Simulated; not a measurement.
# FH₁₀NOSi₂: search for a transition state, part 2 of 3

Gaussian basis; PBE0-D4.

### 7 Relaxing after a step of 0.30 Å one way along the mode

downa/in.yaml

```yaml
crystal:
  periodic: [false, false, false]
  atoms:
    - {symbol: Si, position_ang: [1.136088, 0.578524, 0.290261]}
    - {symbol: H, position_ang: [-0.338914, 0.131511, -1.253763]}
    - {symbol: O, position_ang: [0.903890, -1.045102, 0.408171]}
    - {symbol: Si, position_ang: [0.085493, -2.283420, -0.331120]}
    - {symbol: H, position_ang: [2.085252, 0.862765, 1.356127]}
    - {symbol: H, position_ang: [1.640326, 1.179707, -0.944376]}
    - {symbol: H, position_ang: [-1.168417, 1.597418, 0.092797]}
    - {symbol: N, position_ang: [-0.328437, 1.501358, 0.910953]}
    - {symbol: H, position_ang: [-0.924812, 0.368612, -1.119894]}
    - {symbol: F, position_ang: [-1.954314, 1.589903, -0.796508]}
    - {symbol: H, position_ang: [0.518616, -3.538256, 0.327248]}
    - {symbol: H, position_ang: [-1.370784, -2.086163, -0.129868]}
    - {symbol: H, position_ang: [0.411231, -2.335794, -1.777890]}
    - {symbol: H, position_ang: [-0.017049, 2.438577, 1.208121]}
    - {symbol: H, position_ang: [-0.678068, 1.040259, 1.759741]}
basis:
  gaussian: {orbitals: def2-TZVP}
hamiltonian: {xc: pbe0, dispersion: d4}
relax: {f_tol: 0.005, max_steps: 200}
```

Started as:

```bash
$ dft run in.yaml --threads 8 --pin off --events-out ev --progress --plain --max-ram 19148MiB
```

Output:

```text
Functional definition: PBE0
  name "PBE0"
  cite "Adamo & Barone, J. Chem. Phys. 110, 6158 (1999) doi:10.1063/1.478522"
  cite "Perdew, Burke & Ernzerhof, Phys. Rev. Lett. 77, 3865 (1996) doi:10.1103/PhysRevLett.77.3865"
  parent pbe
  parameter a = 0.25
  parameter kappa = 0.804
  parameter beta = 0.06672455060314922
  exchange = (1 - a)*pbe_x(kappa = kappa, mu = beta*pi^2/3) + a*exact_x
  correlation = pbe_c(beta = beta)
1438 factors; their error is unknown
mean field evaluation 1: about -22154.3299 eV, gradient 7.5e1 eV
mean field evaluation 2: about -22141.9107 eV, gradient 1.1e2 eV
mean field evaluation 4: about -22163.1660 eV, gradient 6.2e0 eV
mean field evaluation 8: about -22163.3133 eV, gradient 4.6e-2 eV
mean field -22163.31332113 eV, -814.4867417183 hartree, gradient 5.2e-5 eV, S^2 0.000000; 0 other end points of the search recorded, 0 dependent functions left out
the calculation of the forces begins
reference -22163.31335798 eV, -814.4867430724 hartree; 31, 31 occupied and 196, 196 virtual orbitals, 1438 factors
relax step   1: F+E_penalty+E_count = -22163.58586378 eV  Δ(F+E_penalty+E_count) = +0.000e0 eV  max|allowed force component| = 5.319e0 eV/Å  Δτ_max = 0.0000 Å  (26 SCF iters, accepted)
these checks for a lower state are left out or cut short: starts, cluster_reference, orbital_swaps, neighbouring_geometries, increment
1438 factors; their error is unknown
mean field evaluation 16: about -22163.7356 eV, gradient 6.7e0 eV
mean field -22163.93173687 eV, -814.5094680773 hartree, gradient 2.4e-5 eV, S^2 0.000000; 0 other end points of the search recorded, 0 dependent functions left out
the calculation of the forces begins
reference -22163.93177354 eV, -814.5094694251 hartree; 31, 31 occupied and 196, 196 virtual orbitals, 1438 factors
relax step   2: F+E_penalty+E_count = -22164.20305835 eV  Δ(F+E_penalty+E_count) = -6.172e-1 eV  max|allowed force component| = 1.373e0 eV/Å  Δτ_max = 0.1943 Å  (30 SCF iters, accepted)
these checks for a lower state are left out or cut short: starts, cluster_reference, orbital_swaps, neighbouring_geometries, increment
1438 factors; their error is unknown
mean field -22164.15973074 eV, -814.5178466978 hartree, gradient 1.8e-5 eV, S^2 0.000000; 0 other end points of the search recorded, 0 dependent functions left out
the calculation of the forces begins
reference -22164.15976740 eV, -814.5178480450 hartree; 31, 31 occupied and 196, 196 virtual orbitals, 1438 factors
relax step   3: F+E_penalty+E_count = -22164.43044237 eV  Δ(F+E_penalty+E_count) = -2.274e-1 eV  max|allowed force component| = 1.349e0 eV/Å  Δτ_max = 0.1948 Å  (30 SCF iters, accepted)
[... from here on, the SCF cycles and remarks between the steps are left out ...]
relax step   4: F+E_penalty+E_count = -22164.71060933 eV  Δ(F+E_penalty+E_count) = -2.802e-1 eV  max|allowed force component| = 9.609e-1 eV/Å  Δτ_max = 0.2000 Å  (31 SCF iters, accepted)
relax step   5: F+E_penalty+E_count = -22164.80874673 eV  Δ(F+E_penalty+E_count) = -9.814e-2 eV  max|allowed force component| = 2.678e0 eV/Å  Δτ_max = 0.1951 Å  (36 SCF iters, accepted)
relax step   6: F+E_penalty+E_count = -22164.91436768 eV  Δ(F+E_penalty+E_count) = -1.056e-1 eV  max|allowed force component| = 1.667e0 eV/Å  Δτ_max = 0.2000 Å  (31 SCF iters, accepted)
relax step   7: F+E_penalty+E_count = -22164.99443129 eV  Δ(F+E_penalty+E_count) = -8.006e-2 eV  max|allowed force component| = 4.136e-1 eV/Å  Δτ_max = 0.1951 Å  (30 SCF iters, accepted)
relax step   8: F+E_penalty+E_count = -22165.01684402 eV  Δ(F+E_penalty+E_count) = -2.241e-2 eV  max|allowed force component| = 2.011e-1 eV/Å  Δτ_max = 0.1418 Å  (31 SCF iters, accepted)
relax step   9: F+E_penalty+E_count = -22165.02622139 eV  Δ(F+E_penalty+E_count) = -9.377e-3 eV  max|allowed force component| = 4.085e-1 eV/Å  Δτ_max = 0.1955 Å  (32 SCF iters, accepted)
relax step  10: F+E_penalty+E_count = -22165.03371592 eV  Δ(F+E_penalty+E_count) = -7.495e-3 eV  max|allowed force component| = 2.169e-1 eV/Å  Δτ_max = 0.1937 Å  (31 SCF iters, accepted)
relax step  11: F+E_penalty+E_count = -22165.04260117 eV  Δ(F+E_penalty+E_count) = -8.885e-3 eV  max|allowed force component| = 2.928e-1 eV/Å  Δτ_max = 0.1546 Å  (30 SCF iters, accepted)
relax step  12: F+E_penalty+E_count = -22165.04706544 eV  Δ(F+E_penalty+E_count) = -4.464e-3 eV  max|allowed force component| = 2.352e-1 eV/Å  Δτ_max = 0.1293 Å  (30 SCF iters, accepted)
relax step  13: F+E_penalty+E_count = -22165.04359348 eV  Δ(F+E_penalty+E_count) = +3.472e-3 eV  max|allowed force component| = 2.157e-1 eV/Å  Δτ_max = 0.1993 Å  (31 SCF iters, rejected (line search))
relax step  14: F+E_penalty+E_count = -22165.05216120 eV  Δ(F+E_penalty+E_count) = -5.096e-3 eV  max|allowed force component| = 7.588e-2 eV/Å  Δτ_max = 0.0967 Å  (30 SCF iters, accepted)
relax step  15: F+E_penalty+E_count = -22165.05054490 eV  Δ(F+E_penalty+E_count) = +1.616e-3 eV  max|allowed force component| = 4.076e-1 eV/Å  Δτ_max = 0.0429 Å  (32 SCF iters, rejected (line search))
relax step  16: F+E_penalty+E_count = -22165.05284477 eV  Δ(F+E_penalty+E_count) = -6.836e-4 eV  max|allowed force component| = 3.494e-2 eV/Å  Δτ_max = 0.0215 Å  (32 SCF iters, accepted)
relax step  17: F+E_penalty+E_count = -22165.05384836 eV  Δ(F+E_penalty+E_count) = -1.004e-3 eV  max|allowed force component| = 3.171e-2 eV/Å  Δτ_max = 0.0487 Å  (30 SCF iters, accepted)
relax step  18: F+E_penalty+E_count = -22165.05473859 eV  Δ(F+E_penalty+E_count) = -8.902e-4 eV  max|allowed force component| = 1.068e-1 eV/Å  Δτ_max = 0.0733 Å  (30 SCF iters, accepted)
relax step  19: F+E_penalty+E_count = -22165.05555074 eV  Δ(F+E_penalty+E_count) = -8.121e-4 eV  max|allowed force component| = 1.368e-1 eV/Å  Δτ_max = 0.0799 Å  (30 SCF iters, accepted)
relax step  20: F+E_penalty+E_count = -22165.05699090 eV  Δ(F+E_penalty+E_count) = -1.440e-3 eV  max|allowed force component| = 1.131e-1 eV/Å  Δτ_max = 0.0581 Å  (30 SCF iters, accepted)
relax step  21: F+E_penalty+E_count = -22165.05969953 eV  Δ(F+E_penalty+E_count) = -2.709e-3 eV  max|allowed force component| = 2.275e-1 eV/Å  Δτ_max = 0.1954 Å  (29 SCF iters, accepted)
relax step  22: F+E_penalty+E_count = -22165.06340197 eV  Δ(F+E_penalty+E_count) = -3.702e-3 eV  max|allowed force component| = 1.700e-1 eV/Å  Δτ_max = 0.0434 Å  (31 SCF iters, accepted)
relax step  23: F+E_penalty+E_count = -22165.07122352 eV  Δ(F+E_penalty+E_count) = -7.822e-3 eV  max|allowed force component| = 1.165e-1 eV/Å  Δτ_max = 0.1818 Å  (30 SCF iters, accepted)
relax step  24: F+E_penalty+E_count = -22165.07446597 eV  Δ(F+E_penalty+E_count) = -3.242e-3 eV  max|allowed force component| = 1.997e-1 eV/Å  Δτ_max = 0.1947 Å  (29 SCF iters, accepted)
relax step  25: F+E_penalty+E_count = -22165.07786136 eV  Δ(F+E_penalty+E_count) = -3.395e-3 eV  max|allowed force component| = 8.195e-2 eV/Å  Δτ_max = 0.0231 Å  (32 SCF iters, accepted)
relax step  26: F+E_penalty+E_count = -22165.07918743 eV  Δ(F+E_penalty+E_count) = -1.326e-3 eV  max|allowed force component| = 4.532e-2 eV/Å  Δτ_max = 0.0851 Å  (30 SCF iters, accepted)
relax step  27: F+E_penalty+E_count = -22165.08058106 eV  Δ(F+E_penalty+E_count) = -1.394e-3 eV  max|allowed force component| = 3.505e-2 eV/Å  Δτ_max = 0.0476 Å  (31 SCF iters, accepted)
relax step  28: F+E_penalty+E_count = -22165.08090256 eV  Δ(F+E_penalty+E_count) = -3.215e-4 eV  max|allowed force component| = 2.428e-2 eV/Å  Δτ_max = 0.0354 Å  (31 SCF iters, accepted)
relax step  29: F+E_penalty+E_count = -22165.08113396 eV  Δ(F+E_penalty+E_count) = -2.314e-4 eV  max|allowed force component| = 1.545e-2 eV/Å  Δτ_max = 0.0413 Å  (31 SCF iters, accepted)
relax step  30: F+E_penalty+E_count = -22165.08137891 eV  Δ(F+E_penalty+E_count) = -2.450e-4 eV  max|allowed force component| = 1.901e-2 eV/Å  Δτ_max = 0.0603 Å  (31 SCF iters, accepted)
relax step  31: F+E_penalty+E_count = -22165.08159328 eV  Δ(F+E_penalty+E_count) = -2.144e-4 eV  max|allowed force component| = 4.300e-2 eV/Å  Δτ_max = 0.0721 Å  (31 SCF iters, accepted)
relax step  32: F+E_penalty+E_count = -22165.08174269 eV  Δ(F+E_penalty+E_count) = -1.494e-4 eV  max|allowed force component| = 3.457e-2 eV/Å  Δτ_max = 0.0430 Å  (31 SCF iters, accepted)
relax step  33: F+E_penalty+E_count = -22165.08193265 eV  Δ(F+E_penalty+E_count) = -1.900e-4 eV  max|allowed force component| = 3.937e-2 eV/Å  Δτ_max = 0.0533 Å  (31 SCF iters, accepted)
relax step  34: F+E_penalty+E_count = -22165.08210571 eV  Δ(F+E_penalty+E_count) = -1.731e-4 eV  max|allowed force component| = 3.422e-2 eV/Å  Δτ_max = 0.0556 Å  (31 SCF iters, accepted)
relax step  35: F+E_penalty+E_count = -22165.08223434 eV  Δ(F+E_penalty+E_count) = -1.286e-4 eV  max|allowed force component| = 2.169e-2 eV/Å  Δτ_max = 0.0312 Å  (31 SCF iters, accepted)
relax step  36: F+E_penalty+E_count = -22165.08232572 eV  Δ(F+E_penalty+E_count) = -9.138e-5 eV  max|allowed force component| = 1.330e-2 eV/Å  Δτ_max = 0.0338 Å  (31 SCF iters, accepted)
relax step  37: F+E_penalty+E_count = -22165.08235722 eV  Δ(F+E_penalty+E_count) = -3.150e-5 eV  max|allowed force component| = 9.834e-3 eV/Å  Δτ_max = 0.0089 Å  (32 SCF iters, accepted)
relax step  38: F+E_penalty+E_count = -22165.08236994 eV  Δ(F+E_penalty+E_count) = -1.271e-5 eV  max|allowed force component| = 6.069e-3 eV/Å  Δτ_max = 0.0039 Å  (22 SCF iters, accepted)
these checks for a lower state are left out or cut short: starts, cluster_reference, orbital_swaps, neighbouring_geometries, increment
1438 factors; their error is unknown
mean field -22164.82242467 eV, -814.5422002503 hartree, gradient 1.7e-5 eV, S^2 0.000000; 0 other end points of the search recorded, 0 dependent functions left out
the calculation of the forces begins
reference -22164.82246383 eV, -814.5422016895 hartree; 31, 31 occupied and 196, 196 virtual orbitals, 1438 factors
relax step  39: F+E_penalty+E_count = -22165.08237511 eV  Δ(F+E_penalty+E_count) = -5.168e-6 eV  max|allowed force component| = 2.404e-3 eV/Å  Δτ_max = 0.0039 Å  (23 SCF iters, accepted)
1438 factors; their error is unknown
mean field evaluation 288: about -22164.7388 eV, gradient 2.7e-1 eV
mean field -22164.82242467 eV, -814.5422002503 hartree, gradient 1.7e-5 eV, S^2 0.000000; 1 other end points of the search recorded, 0 dependent functions left out
the calculation of the forces begins
reference -22164.82246383 eV, -814.5422016895 hartree; 31, 31 occupied and 196, 196 virtual orbitals, 1438 factors
Total energy: -22165.08241427 eV, -814.5517546920 hartree
Atom 0 at     1.263907     0.486875     0.716014 Å, force     0.000328     0.000367    -0.000800 eV/Å
Atom 1 at    -0.325744     1.361278    -2.839942 Å, force    -0.001085    -0.000973     0.001002 eV/Å
Atom 2 at     0.734232    -1.039350     0.761084 Å, force    -0.000334    -0.002364     0.002404 eV/Å
Atom 3 at    -0.099152    -2.264756     0.041806 Å, force     0.001081     0.001426    -0.002107 eV/Å
Atom 4 at     2.222791     0.648287     1.834040 Å, force     0.000221    -0.000168     0.000018 eV/Å
Atom 5 at     1.882905     0.826830    -0.587044 Å, force     0.000124     0.000064    -0.000538 eV/Å
Atom 6 at    -1.356767     0.786645     0.159207 Å, force    -0.001818    -0.001002    -0.000631 eV/Å
Atom 7 at    -0.093055     1.581465     0.881074 Å, force     0.001057     0.000446    -0.000159 eV/Å
Atom 8 at    -0.837568     1.050416    -2.391967 Å, force     0.001118     0.000706    -0.001035 eV/Å
Atom 9 at    -2.023671     0.260093    -0.292910 Å, force     0.001105     0.000827     0.000555 eV/Å
Atom 10 at     0.730906    -3.488841     0.184739 Å, force    -0.000092    -0.000622     0.000299 eV/Å
Atom 11 at    -1.389874    -2.465686     0.736678 Å, force    -0.000222    -0.000284     0.000107 eV/Å
Atom 12 at    -0.302703    -1.980220    -1.398623 Å, force    -0.000278     0.000253     0.000434 eV/Å
Atom 13 at    -0.005837     2.452047     0.372109 Å, force    -0.000585     0.000942    -0.000228 eV/Å
Atom 14 at    -0.400268     1.784816     1.823735 Å, force    -0.000618     0.000382     0.000678 eV/Å
Dipole moment:     0.410367     0.513745     0.328352 e Å
```

It took 2.5 min on 8 threads of Intel Xeon at 2.70GHz, shared host.

Step by step: (not every step is listed)

```
step  energy from step 1 (eV)  largest force component (eV/Å)
   1                   0.0000                          5.3191
   2                  -0.6172                          1.3731
   3                  -0.8446                          1.3495
   4                  -1.1247                          0.9609
   5                  -1.2229                          2.6784
   6                  -1.3285                          1.6668
   7                  -1.4086                          0.4136
   8                  -1.4310                          0.2011
   9                  -1.4404                          0.4085
  11                  -1.4567                          0.2928
  13                  -1.4577                          0.2157
  15                  -1.4647                          0.4076
  17                  -1.4680                          0.0317
  19                  -1.4697                          0.1368
  21                  -1.4738                          0.2275
  23                  -1.4854                          0.1165
  25                  -1.4920                          0.0819
  27                  -1.4947                          0.0351
  29                  -1.4953                          0.0155
  31                  -1.4957                          0.0430
  33                  -1.4961                          0.0394
  34                  -1.4962                          0.0342
  35                  -1.4964                          0.0217
  36                  -1.4965                          0.0133
  37                  -1.4965                          0.0098
  38                  -1.4965                          0.0061
  39                  -1.4965                          0.0024
```

Close pairs (by a distance rule), those that changed most:

```
  bond  before (Å)  after (Å)  change (Å)
 H7–N8       1.177      1.658      +0.482
H7–F10       1.187      0.963      -0.224
 H2–H9       0.646      0.748      +0.102
Si1–N8       1.839      1.751      -0.088
Si1–O3       1.644      1.616      -0.028
Si1–H5       1.455      1.482      +0.026
Si1–H6       1.463      1.482      +0.019
N8–H14       1.031      1.012      -0.019
```

[end of part 2 of 3]
